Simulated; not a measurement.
# Mn3GaC: a trial structure relaxed

Aim: relax Mn3GaC from this start, structure reported for this formula (Pm-3m, No. 221), and see where it ends.

Method: DFT r2SCAN, scalar-relativistic, plane waves, PAW.

### 1 The system as given

Symmetry: Pm-3m, No. 221, cubic system. The conventional cell has a = 3.896 Å, b = 3.896 Å, c = 3.896 Å, α = 90.00°, β = 90.00°, γ = 90.00°. Around Mn (site symmetry 4/mmm) lie 2 C at 1.95 Å. Ga (site symmetry m-3m) is surrounded by 12 Mn at 2.75 Å. C (site symmetry m-3m) is surrounded by 6 Mn at 1.95 Å.

Structure file:

```
CELL_PARAMETERS angstrom
3.89600 0.00000 0.00000
0.00000 3.89600 0.00000
0.00000 0.00000 3.89600
ATOMIC_POSITIONS crystal
Mn 0.00000 0.50000 0.50000
Mn 0.50000 0.00000 0.50000
Mn 0.50000 0.50000 0.00000
Ga 0.00000 0.00000 0.00000
C 0.50000 0.50000 0.50000
```

### 2 Probe: one point at the start

File input.yaml:

```yaml
crystal:
  lattice:
    - [3.896, 0.0, 0.0]
    - [0.0, 3.896, 0.0]
    - [0.0, 0.0, 3.896]
  atoms:
    - { symbol: Mn, position: [0.0, 0.5, 0.5], spin: 4.0 }
    - { symbol: Mn, position: [0.5, 0.0, 0.5], spin: 4.0 }
    - { symbol: Mn, position: [0.5, 0.5, 0.0], spin: 4.0 }
    - { symbol: Ga, position: [0.0, 0.0, 0.0] }
    - { symbol: C, position: [0.5, 0.5, 0.5] }
basis:
  ecutwfc: 500
kpoints:
  mp_grid: { grid: [6, 6, 6] }
hamiltonian:
  xc: r2scan
scf:
  occupations: { method: gaussian, width: 0.1 }
  lower_state_search: "off"
output:
  forces: true
  stress: true
  eigenvalues: true
  populations: true
magnetization:
  spin_polarized: true
```

Command:

```console
$ dft run input.yaml --threads 1 --pin off --max-ram 2560MiB --backend cpu --events-out ev --progress --plain --runs-dir out
```

Output (excerpt; [...] marks lines left out):

```text
Warning: RAYON_NUM_THREADS=1 ignored (pool sized by the plan → 1); use --threads N
[...]
Pseudopotentials: kind: paw
Pseudopotential: Mn, paw, valence charge 15, recommended cutoff 500 eV (meta_gga), Mn.paw
Pseudopotential: Ga, paw, valence charge 13, recommended cutoff 500 eV (meta_gga), Ga.paw
Pseudopotential: C, paw, valence charge 4, recommended cutoff 500 eV (meta_gga), C.paw
Functional definition: r2SCAN
[...]
Crystal: 5 atoms, lattice volume = 59.137 Å³
Basis set: ecut = 500 eV, 1503 PW (Γ), exchange–correlation on 120×120×120 points (64 copies of the dense FFT grid, shifted against one another)
Bands: 45, of which v1, the nominal top of the filled ones, is band 31 counted from 1 (30 counted from 0)
Symmetry: 48 space group operations
Space group: Pm-3m (ITA 221), of the structure as read, at distance tolerance 3.9e-5 Å
Magnetic group: BNS 221.92 (UNI 1594), of the structure as read, at distance tolerance 3.9e-5 Å
k-points: 20 of 216
[...]
Starting moments: Σ|m| = 12 μB on 3 of 5 sites
[...]
SCF iter   1: F=-15752.110283 eV  HF=-15754.643462 eV  |F-HF|=2.53e0  |Δ(HF+E_count)|=         —  Δρ=4.60e-2 (↑3.74e-2 ↓4.60e-2)  dr2=4.14e0  dr2_τ=1.51e-1  dr2_m=3.86e-1  M=9.969 μB ∫|m|=10.737 μB  β_m=0.30  ethr=3.10e-3  ⟨swp⟩=5.9  Hψ=6554  notcnv=0  defer=6
[...]
spin=Collinear: Kerker preconditioning applied to the charge; magnetization (m = ρ↑ − ρ↓) channel mixes plain (no charge-response kernel on spin).
[...]
this state was not tested for a lower state beside it, because the mixer in use, unlike msr1, does not test its closes by its own steps (another_mixer; see scf.mixing.algorithm and scf.lower_state_search)
SCF converged after 15 iterations
Magnetization: 9.2363 μB (35.6182 up, 26.3818 down)
Absolute magnetization: 10.4092 μB (∫|ρ↑−ρ↓|, with the PAW one-centre terms)
Spin contamination: 0.3356 ħ² per cell (⟨S²⟩ above its minimum at these occupations)
Per-site moments (μB) at R_I (Å): [(2.823481855733127, 0.80355), (2.823481855733127, 0.80355), (2.8234818557331254, 0.80355), (-0.19489280097762932, 1.1363913080449004), (-0.21887266209927964, 0.80355)]
Free energy (F): -15754.600272 eV
[...]
E sigma→0 (E₀):  -15754.592584 eV
Entropy (-TS):   -0.015376 eV (-3.075 meV/atom)
Fermi energy:    15.943579 eV
[...]
--- Forces (eV/Å), atoms counted from 1 ---
  atom   1  Mn     0.00000000     0.00000000     0.00000000
  atom   2  Mn     0.00000000    -0.00000000    -0.00000000
  atom   3  Mn     0.00000000     0.00000000     0.00000000
  atom   4  Ga     0.00000000     0.00000000     0.00000000
  atom   5  C      0.00000000    -0.00000000     0.00000000
[...]
--- Stress (GPa, compression-positive) ---
        7.953795       0.000000       0.000000
        0.000000       7.953795       0.000000
        0.000000       0.000000       7.953795
  P = ⅓ Tr σ = 7.9538 GPa (79.538 kbar)
--- Band table (eV; the first three rows and the last of 40) ---
[...]
--- Löwdin populations: 5 sites ---
  site symbol       q [e]    m [muB]
     0     Mn     14.2013     3.3384
     1     Mn     14.2013     3.3384
     2     Mn     14.2013     3.3384
     3     Ga     14.1166    -0.4212
     4      C      4.9469    -0.3306
  spilling = 0.005365 (of n_electrons = 62.000000)
```

Wall time 30 s (1 thread of Intel Xeon Platinum 8175M at 2.50GHz (Skylake/Cascade Lake), shared host); peak memory 0.57 GiB.

Site by site:

| atom | moment in the atom's sphere (μB) | Löwdin electrons |
| --- | --- | --- |
| Mn1 | 2.82 | 14.20 |
| Mn2 | 2.82 | 14.20 |
| Mn3 | 2.82 | 14.20 |
| Ga4 | -0.19 | 14.12 |
| C5 | -0.22 | 4.95 |

The Löwdin counts miss 0.33 of the 62 electrons, which the atomic orbitals do not span, so they are no charges.

From the probe: pressure 8.0 GPa, largest force 0.00 eV/Å, gap on this mesh none (metal). Stress or forces are large, so a loose relaxation on a coarse mesh comes first.

### 3 Coarse relaxation

File input.yaml:

```yaml
crystal:
  lattice:
    - [3.896, 0.0, 0.0]
    - [0.0, 3.896, 0.0]
    - [0.0, 0.0, 3.896]
  atoms:
    - { symbol: Mn, position: [0.0, 0.5, 0.5], spin: 3.11 }
    - { symbol: Mn, position: [0.5, 0.0, 0.5], spin: 3.11 }
    - { symbol: Mn, position: [0.5, 0.5, 0.0], spin: 3.11 }
    - { symbol: Ga, position: [0.0, 0.0, 0.0], spin: -0.21 }
    - { symbol: C, position: [0.5, 0.5, 0.5], spin: -0.24 }
basis:
  ecutwfc: 500
kpoints:
  mp_grid: { grid: [4, 4, 4] }
hamiltonian:
  xc: r2scan
scf:
  occupations: { method: gaussian, width: 0.1 }
  lower_state_search: "off"
output:
  forces: true
  stress: true
  eigenvalues: true
  populations: true
magnetization:
  spin_polarized: true
relax:
  adjacent_minimum: "off"
  f_tol: 0.04
  max_steps: 70
  cell: { stress_tol: 0.4 }
```

Command:

```console
$ dft run input.yaml --threads 1 --pin off --max-ram 2560MiB --backend cpu --events-out ev --progress --plain --runs-dir out
```

Output:

```text
Warning: RAYON_NUM_THREADS=1 ignored (pool sized by the plan → 1); use --threads N
Engine: dft, x86_64-unknown-linux-gnu
Pseudopotentials: kind: paw
Pseudopotential: Mn, paw, valence charge 15, recommended cutoff 500 eV (meta_gga), Mn.paw
Pseudopotential: Ga, paw, valence charge 13, recommended cutoff 500 eV (meta_gga), Ga.paw
Pseudopotential: C, paw, valence charge 4, recommended cutoff 500 eV (meta_gga), C.paw
Functional definition: r2SCAN
  parameter k0 = 0.174
  parameter k1 = 0.065
  parameter a1 = 4.9479
  exchange = r2scan_x(k0 = k0, k1 = k1, a1 = a1)
  correlation = r2scan_c
Crystal: 5 atoms, lattice volume = 59.137 Å³
Basis set: ecut = 500 eV, 1503 PW (Γ), exchange–correlation on 120×120×120 points (64 copies of the dense FFT grid, shifted against one another)
Bands: 44, of which v1, the nominal top of the filled ones, is band 31 counted from 1 (30 counted from 0)
Symmetry: 48 space group operations
Space group: Pm-3m (ITA 221), of the structure as read, at distance tolerance 3.9e-5 Å
Magnetic group: BNS 221.92 (UNI 1594), of the structure as read, at distance tolerance 3.9e-5 Å
k-points: 10 of 64
Non-local potential: Mn, projectors of the file, l = 0: 3, l = 1: 2, l = 2: 3, l = 3: 1
Non-local potential: Ga, projectors of the file, l = 0: 2, l = 1: 2, l = 2: 3, l = 3: 1
Non-local potential: C, projectors of the file, l = 0: 2, l = 1: 2, l = 2: 1
PAW form: soft (Blöchl's): semilocal exchange-correlation on the pseudo side does not see the compensation charge
PAW frozen core: Mn, regenerated for the run's functional (the file was generated under x = pbe(κ = 0.804, μ = 0.2195149727645171), c = pbe(β = 0.06672455060314922))
PAW frozen core: Ga, regenerated for the run's functional (the file was generated under x = pbe(κ = 0.804, μ = 0.2195149727645171), c = pbe(β = 0.06672455060314922))
PAW frozen core: C, regenerated for the run's functional (the file was generated under x = pbe(κ = 0.804, μ = 0.2195149727645171), c = pbe(β = 0.06672455060314922))
PAW one-centre angular grid: Mn, 590 points (default); XC on 160 Gauss nodes
PAW one-centre angular grid: Ga, 590 points (default); XC on 160 Gauss nodes
PAW one-centre angular grid: C, 302 points (default); XC on 239 of its mesh's 2573 points in the sphere
Initial density: superposition of atomic densities (chi_scale 0.1, normalization cell, long waves kept (reshape's long-wave potential 0.01 eV rms))
Starting moments: Σ|m| = 9.78 μB on 5 of 5 sites
Initial wavefunctions: pseudopotential atomic-orbital guess
Functional: x = r2scan, c = r2scan; τ floored in thin density (d = 2e-4 eV/Å³)
SCF iter   1: F=-15752.165541 eV  HF=-15753.766696 eV  |F-HF|=1.60e0  |Δ(HF+E_count)|=         —  Δρ=4.58e-2 (↑4.58e-2 ↓3.58e-2)  dr2=3.86e0  dr2_τ=1.55e-1  dr2_m=4.15e-1  M=8.917 μB ∫|m|=9.578 μB  β_m=1.00  ethr=3.10e-3  ⟨swp⟩=6.1  Hψ=3114  notcnv=0  defer=1
preconditioner: auto → Kerker (q_TF=auto, 2.750 Å⁻¹)  [metal: Δε(μ)=0.020 eV  Ē_g=11.387 eV  σ=0.100 eV  W_gap=0.11  n_scr=18 (ndim 8)  ℏωp=29.8 eV  f_vac=0.000  D(μ)=4.61/eV (n_scr^D=56)]
spin=Collinear: Kerker preconditioning applied to the charge; magnetization (m = ρ↑ − ρ↓) channel mixes plain (no charge-response kernel on spin).
SCF iter   2: F=-15753.355239 eV  HF=-15754.181290 eV  |F-HF|=8.26e-1  |Δ(HF+E_count)|=   4.15e-1  Δρ=2.68e-2 (↑2.68e-2 ↓2.19e-2)  dr2=2.11e0  dr2_τ=6.32e-3  dr2_m=6.91e-2  M=9.104 μB ∫|m|=10.011 μB  β_m=1.00  ethr=3.10e-3  ⟨swp⟩=2.0  Hψ=1409  notcnv=0  defer=80  κ⁻¹=1.0e0(r=1)
SCF iter   3: F=-15754.522195 eV  HF=-15753.972750 eV  |F-HF|=5.49e-1  |Δ(HF+E_count)|=   2.09e-1  Δρ=1.38e-2 (↑1.38e-2 ↓9.44e-3)  dr2=1.44e-1  dr2_τ=1.58e-2  dr2_m=3.13e-2  M=8.715 μB ∫|m|=9.891 μB  β_m=0.30  ethr=3.10e-3  ⟨swp⟩=2.6  Hψ=1378  notcnv=0  defer=80  κ⁻¹=2.5e-3(r=2)
SCF iter   4: F=-15754.561808 eV  HF=-15754.288425 eV  |F-HF|=2.73e-1  |Δ(HF+E_count)|=   3.16e-1  Δρ=7.54e-3 (↑7.54e-3 ↓5.61e-3)  dr2=6.71e-2  dr2_τ=6.39e-4  dr2_m=6.86e-3  M=8.779 μB ∫|m|=9.968 μB  β_m=0.30  ethr=2.33e-4  ⟨swp⟩=2.1  Hψ=1620  notcnv=0  defer=75  κ⁻¹=1.4e-3(r=3)
SCF iter   5: F=-15754.582591 eV  HF=-15754.434605 eV  |F-HF|=1.48e-1  |Δ(HF+E_count)|=   1.46e-1  Δρ=3.66e-3 (↑3.66e-3 ↓2.11e-3)  dr2=3.95e-3  dr2_τ=1.85e-4  dr2_m=3.31e-3  M=8.783 μB ∫|m|=10.001 μB  β_m=1.20  ethr=1.08e-4  ⟨swp⟩=2.0  Hψ=1520  notcnv=0  defer=75
Mixer restart at iter 5: flushing history
spin-set hold released at iteration 5 (site moments contracting): the magnetisation degrees of freedom join the quasi-Newton model from the next iteration; the mixer history was flushed
SCF iter   6: F=-15754.588656 eV  HF=-15754.526407 eV  |F-HF|=6.22e-2  |Δ(HF+E_count)|=   9.18e-2  Δρ=1.95e-3 (↑1.20e-3 ↓1.95e-3)  dr2=1.90e-3  dr2_τ=7.43e-5  dr2_m=7.35e-4  M=8.784 μB ∫|m|=10.071 μB  β_m=1.20  ethr=6.37e-6  ⟨swp⟩=2.1  Hψ=1501  notcnv=0  defer=75  κ⁻¹=1.0e0(r=1)
SCF iter   7: F=-15754.590709 eV  HF=-15754.550636 eV  |F-HF|=4.01e-2  |Δ(HF+E_count)|=   2.42e-2  Δρ=1.19e-3 (↑6.39e-4 ↓1.19e-3)  dr2=8.61e-4  dr2_τ=2.29e-5  dr2_m=1.43e-4  M=8.805 μB ∫|m|=10.105 μB  β_m=1.20  ethr=3.06e-6  ⟨swp⟩=2.0  Hψ=1398  notcnv=0  defer=75  κ⁻¹=1.2e-1(r=2)
SCF iter   8: F=-15754.592477 eV  HF=-15754.580157 eV  |F-HF|=1.23e-2  |Δ(HF+E_count)|=   2.95e-2  Δρ=8.40e-4 (↑5.13e-4 ↓8.40e-4)  dr2=4.05e-4  dr2_τ=7.58e-6  dr2_m=1.32e-4  M=8.841 μB ∫|m|=10.148 μB  β_m=1.20  ethr=1.39e-6  ⟨swp⟩=2.0  Hψ=1511  notcnv=0  defer=75  κ⁻¹=1.5e-2(r=3)
SCF iter   9: F=-15754.592778 eV  HF=-15754.583907 eV  |F-HF|=8.87e-3  |Δ(HF+E_count)|=   3.75e-3  Δρ=6.82e-4 (↑4.54e-4 ↓6.82e-4)  dr2=3.34e-4  dr2_τ=3.50e-6  dr2_m=8.33e-5  M=8.852 μB ∫|m|=10.157 μB  β_m=1.20  ethr=6.53e-7  ⟨swp⟩=2.0  Hψ=1199  notcnv=0  defer=75  κ⁻¹=2.1e-3(r=4)
SCF iter  10: F=-15754.593373 eV  HF=-15754.590796 eV  |F-HF|=2.58e-3  |Δ(HF+E_count)|=   6.89e-3  Δρ=3.12e-4 (↑2.62e-4 ↓3.12e-4)  dr2=1.05e-4  dr2_τ=8.80e-7  dr2_m=1.70e-5  M=8.879 μB ∫|m|=10.184 μB  β_m=1.20  ethr=5.39e-7  ⟨swp⟩=2.0  Hψ=1509  notcnv=0  defer=75  κ⁻¹=3.7e-4(r=5)
SCF iter  11: F=-15754.593574 eV  HF=-15754.593453 eV  |F-HF|=1.21e-4  |Δ(HF+E_count)|=   2.66e-3  Δρ=1.29e-4 (↑1.28e-4 ↓1.29e-4)  dr2=3.02e-5  dr2_τ=1.54e-7  dr2_m=2.22e-6  M=8.901 μB ∫|m|=10.208 μB  β_m=1.20  ethr=1.69e-7  ⟨swp⟩=2.4  Hψ=1571  notcnv=0  defer=75  κ⁻¹=2.9e-4(r=6)
SCF iter  12: F=-15754.593587 eV  HF=-15754.593558 eV  |F-HF|=2.87e-5  |Δ(HF+E_count)|=   1.05e-4  Δρ=8.31e-5 (↑6.24e-5 ↓8.31e-5)  dr2=7.12e-6  dr2_τ=1.40e-7  dr2_m=3.28e-7  M=8.913 μB ∫|m|=10.220 μB  β_m=1.20  ethr=4.87e-8  ⟨swp⟩=2.1  Hψ=1483  notcnv=0  defer=75  κ⁻¹=2.8e-4(r=7)
SCF iter  13: F=-15754.593587 eV  HF=-15754.593569 eV  |F-HF|=1.80e-5  |Δ(HF+E_count)|=   1.06e-5  Δρ=5.42e-5 (↑5.42e-5 ↓4.00e-5)  dr2=1.35e-6  dr2_τ=2.48e-8  dr2_m=3.55e-7  M=8.915 μB ∫|m|=10.221 μB  β_m=1.20  ethr=1.15e-8  ⟨swp⟩=2.0  Hψ=1355  notcnv=0  defer=75  κ⁻¹=7.2e-5(r=8)
SCF iter  14: F=-15754.593588 eV  HF=-15754.593583 eV  |F-HF|=5.33e-6  |Δ(HF+E_count)|=   1.42e-5  Δρ=3.51e-5 (↑3.51e-5 ↓2.32e-5)  dr2=4.27e-7  dr2_τ=7.90e-9  dr2_m=2.59e-7  M=8.914 μB ∫|m|=10.220 μB  β_m=1.20  ethr=2.18e-9  ⟨swp⟩=2.0  Hψ=1434  notcnv=0  defer=75  κ⁻¹=1.3e-4(r=8)
SCF iter  15: F=-15754.593589 eV  HF=-15754.593588 eV  |F-HF|=1.32e-6  |Δ(HF+E_count)|=   4.83e-6  Δρ=1.05e-5 (↑1.05e-5 ↓9.23e-6)  dr2=6.78e-8  dr2_τ=1.16e-9  dr2_m=3.38e-8  M=8.912 μB ∫|m|=10.219 μB  β_m=1.20  ethr=1.61e-10  ⟨swp⟩=9.0  Hψ=4229  notcnv=0  κ⁻¹=6.0e-5(r=8)
SCF iter  16: F=-15754.593589 eV  HF=-15754.593589 eV  |F-HF|=4.19e-7  |Δ(HF+E_count)|=   1.08e-6  Δρ=6.09e-6 (↑4.56e-6 ↓6.09e-6)  dr2=2.98e-8  dr2_τ=5.76e-10  dr2_m=6.30e-9  M=8.912 μB ∫|m|=10.218 μB  β_m=1.20  ethr=1.09e-10  ⟨swp⟩=4.5  Hψ=3094  notcnv=0  κ⁻¹=2.6e-5(r=8)
SCF iter  17: F=-15754.593589 eV  HF=-15754.593589 eV  |F-HF|=7.41e-9  |Δ(HF+E_count)|=   4.74e-7  Δρ=2.17e-6 (↑1.84e-6 ↓2.17e-6)  dr2=5.33e-9  dr2_τ=6.16e-11  dr2_m=1.84e-10  M=8.911 μB ∫|m|=10.218 μB  ethr=4.81e-11  ⟨swp⟩=5.1  Hψ=3437  notcnv=0
SCF 1 converged in 17 iterations: F = -15754.593589 eV  dr2 = 5.33e-9
relax step   1: F+E_penalty+E_count = -15754.59358934 eV  Δ(F+E_penalty+E_count) = +0.000e0 eV  max|allowed force component| = 2.226e-28 eV/Å  Δτ_max = 0.0000 Å  P = +5.869 GPa  Ω = 59.137 Å³  (17 SCF iters, dr2 threshold 1.00e-7 eV, accepted)
[... 20 lines left out ...]
relax step   2: F+E_penalty+E_count = -15754.62956465 eV  Δ(F+E_penalty+E_count) = -3.598e-2 eV  max|allowed force component| = 1.376e-28 eV/Å  Δτ_max = 0.0000 Å  P = +3.395 GPa  Ω = 60.409 Å³  energy of the carried Pulay correction = -8.831e-4 eV  (11 SCF iters, dr2 threshold 5.00e-7 eV, accepted)
[... 16 lines left out ...]
relax step   3: F+E_penalty+E_count = -15754.64644590 eV  Δ(F+E_penalty+E_count) = -1.688e-2 eV  max|allowed force component| = 1.199e-29 eV/Å  Δτ_max = 0.0000 Å  P = -0.046 GPa  Ω = 62.248 Å³  energy of the carried Pulay correction = -2.126e-3 eV  (10 SCF iters, dr2 threshold 5.00e-7 eV, accepted)
[... 13 lines left out ...]
relax step   4: F+E_penalty+E_count = -15754.64890662 eV  Δ(F+E_penalty+E_count) = -2.461e-3 eV  max|allowed force component| = 1.018e-29 eV/Å  Δτ_max = 0.0000 Å  P = -0.008 GPa  Ω = 62.248 Å³  stress off target by 8.27e-3 GPa  SCF on the basis re-selected at this cell (its energy is not comparable with the rows above)  (8 SCF iters)
basis re-selected at this cell: Δ(F+E_penalty+E_count) = -2.461e-3 eV, ΔP = +0.037 GPa vs the last step (what re-selecting the basis moved, of the pressure what is left beyond the Pulay correction that the steps carried, after the strain that the cell walked since its last selection, with what the two solves' SCF thresholds leave and, on support functions, any second-order correction that the steps lacked; it is no measure of the basis error at this ecutwfc). This SCF's stress stands 8.27e-3 GPa from its target on what of the cell is left free (relax.cell.stress_tol is 4.00e-1 GPa) and its largest allowed force component is 1.02e-29 eV/Å (relax.f_tol is 4.00e-2 eV/Å): within both
SCF converged after 8 iterations
Stability not checked: this state was not tested for a lower state beside it, because the mixer in use, unlike msr1, does not test its closes by its own steps (another_mixer; see scf.mixing.algorithm and scf.lower_state_search)
Magnetization: 9.4676 μB (35.7338 up, 26.2662 down)
Absolute magnetization: 10.7583 μB (∫|ρ↑−ρ↓|, with the PAW one-centre terms)
Spin contamination: 0.3898 ħ² per cell (⟨S²⟩ above its minimum at these occupations)
Per-site moments (μB) at R_I (Å): [(2.9306938947745595, 0.8174013449334071), (2.930693894774563, 0.8174013449334071), (2.930693894774562, 0.8174013449334071), (-0.23895267754963037, 1.155980067906833), (-0.20486459261107678, 0.8174013449334071)]
Free energy (F): -15754.648907 eV
Harris-Foulkes:  -15754.648907 eV  (|F-HF|=6.62e-9)
Internal energy: -15754.636762 eV  (E = F + TS)
E sigma→0 (E₀):  -15754.642835 eV
Entropy (-TS):   -0.012144 eV (-2.429 meV/atom)
Fermi energy:    15.133635 eV
--- Per-component energies (eV) ---
  E_band       = -735.982184
  E_kinetic    = 1117.502732
  E_local      = -7446.505731  (includes V_loc(G=0)·N_el)
  E_nonlocal   = 1193.741898
  E_hartree    = 3177.094558
  E_xc         = -438.167797
  E_vxc        = -608.589514  (∫ρ·V_xc dr)
  E_paw        = -6042.848235  (= ΣΔE_a)
  E_vpaw       = -1386.110391  (= ΣTr[D̂ρ^β])
  E_aug_tail   = -0.000053  (compensation charges beyond the density's cutoff)
  E_vtau       = 39.787994  (kinetic-family band-sum trace: ∫τ·v_τ [+ j·A + Jᵃ·Aᵃ] dr)
  E_ewald      = -7313.927161
  E_core_change = -1.526973  (= ΣΔE_core)
  E_smearing   = -0.012144  (= −TS)
  E_closure    = 0.000000  (closes the sum)
  Σ components = -15754.648907   (vs F -15754.648907, Δ=0.00e0)
--- Forces (eV/Å), atoms counted from 1 ---
  atom   1  Mn     0.00000000     0.00000000     0.00000000
  atom   2  Mn     0.00000000     0.00000000     0.00000000
  atom   3  Mn     0.00000000    -0.00000000     0.00000000
  atom   4  Ga     0.00000000    -0.00000000     0.00000000
  atom   5  C      0.00000000     0.00000000     0.00000000
  max |Σ_I F_I| component: 2.13e-29 eV/Å
--- Stress (GPa, compression-positive) ---
       -0.008272      -0.000000      -0.000000
       -0.000000      -0.008272       0.000000
       -0.000000       0.000000      -0.008272
  P = ⅓ Tr σ = -0.0083 GPa (-0.083 kbar)
--- Band table (eV; the first three rows and the last of 20) ---
  k-point 0 ↑: bands = ["-69.6533", "-69.6195", "-69.6195", "-37.2132", "-37.2132", "-37.2132", "-37.1555", "-37.1555", "-37.1555", "-37.0083", "-37.0083", "-37.0083", "-0.4676", "-0.4676", "-0.4577", "-0.4577", "-0.4577", "0.9443", "6.1009", "10.4738", "10.4738", "10.4738", "10.6629", "10.6629", "11.4829", "11.4829", "11.4829", "12.4628", "12.4628", "12.4628", "12.9169", "12.9169", "13.3196", "13.5442", "13.5442", "13.5442", "16.6263", "17.5486", "17.5486", "17.5486", "20.1956", "20.1956", "23.7009", "25.7788"]
[... 3 lines left out ...]
--- Relaxed structure (3 steps of the walk, 3 accepted, 1 SCFs on fresh bases) ---
  F+E_penalty+E_count = -15754.64890662 eV   max|allowed force component| = 1.018e-29 eV/Å   (the final SCF, on the basis selected at the relaxed cell)
  cell:  # Å, volume = 62.2478 Å³
    - [3.963158036040762, 8.355727310805038e-34, -3.851859888774472e-34]
    - [8.355727310805038e-34, 3.963158036040762, -1.2839532962581572e-34]
    - [-3.851859888774472e-34, -1.2839532962581572e-34, 3.963158036040762]
  atoms:
    - { symbol: Mn, position: [-1.5983504843071769e-34, 0.5, 0.5] }
    - { symbol: Mn, position: [0.5, 1.6148283243454234e-34, 0.5] }
    - { symbol: Mn, position: [0.5, 0.5, -1.6477840044021233e-36] }
    - { symbol: Ga, position: [9.557147225778519e-35, -1.9773408053070273e-35, -2.636454407100339e-35] }
    - { symbol: C, position: [0.5, 0.5, 0.5] }
--- Löwdin populations: 5 sites ---
  site symbol       q [e]    m [muB]
     0     Mn     14.1757     3.4417
     1     Mn     14.1757     3.4417
     2     Mn     14.1757     3.4417
     3     Ga     14.1186    -0.5372
     4      C      5.0201    -0.2943
  spilling = 0.005392 (of n_electrons = 62.000000)
```

It took 68 s on 1 thread of Intel Xeon Platinum 8175M at 2.50GHz (Skylake/Cascade Lake), shared host; peak memory 0.54 GiB.

Relaxation path:

| step | energy from step 1 (eV/cell) | largest force component (eV/Å) | pressure (GPa) | volume (Å³) |
| --- | --- | --- | --- | --- |
| 1 | 0.0000 | 0.0000 | 5.87 | 59.14 |
| 2 | -0.0360 | 0.0000 | 3.40 | 60.41 |
| 3 | -0.0529 | 0.0000 | -0.05 | 62.25 |
| 4 | -0.0553 | 0.0000 | -0.01 | 62.25 |

Step 1 is the start. Step 4 repeats the geometry before it on a plane-wave basis chosen anew for that cell, so its energy need not be comparable with the rows above.

|  | before | after | change |
| --- | --- | --- | --- |
| a (Å) | 3.896 | 3.963 | +1.7 % |
| b (Å) | 3.896 | 3.963 | +1.7 % |
| c (Å) | 3.896 | 3.963 | +1.7 % |
| volume (Å³/atom) | 11.83 | 12.45 | +5.3 % |
| shortest distance (Å) | 1.948 | 1.982 | +1.7 % |
| space group (0.01 Å) | Pm-3m | Pm-3m | same |

The run keeps the 48 symmetry operations of the start, so it could not have lowered the symmetry.

Per atom:

| atom | moment in the atom's sphere (μB) | Löwdin electrons |
| --- | --- | --- |
| Mn1 | 2.93 | 14.18 |
| Mn2 | 2.93 | 14.18 |
| Mn3 | 2.93 | 14.18 |
| Ga4 | -0.24 | 14.12 |
| C5 | -0.20 | 5.02 |

The Löwdin counts miss 0.33 of the 62 electrons, which the atomic orbitals do not span, so they are no charges.

(Part 1 of 2 ends here.)
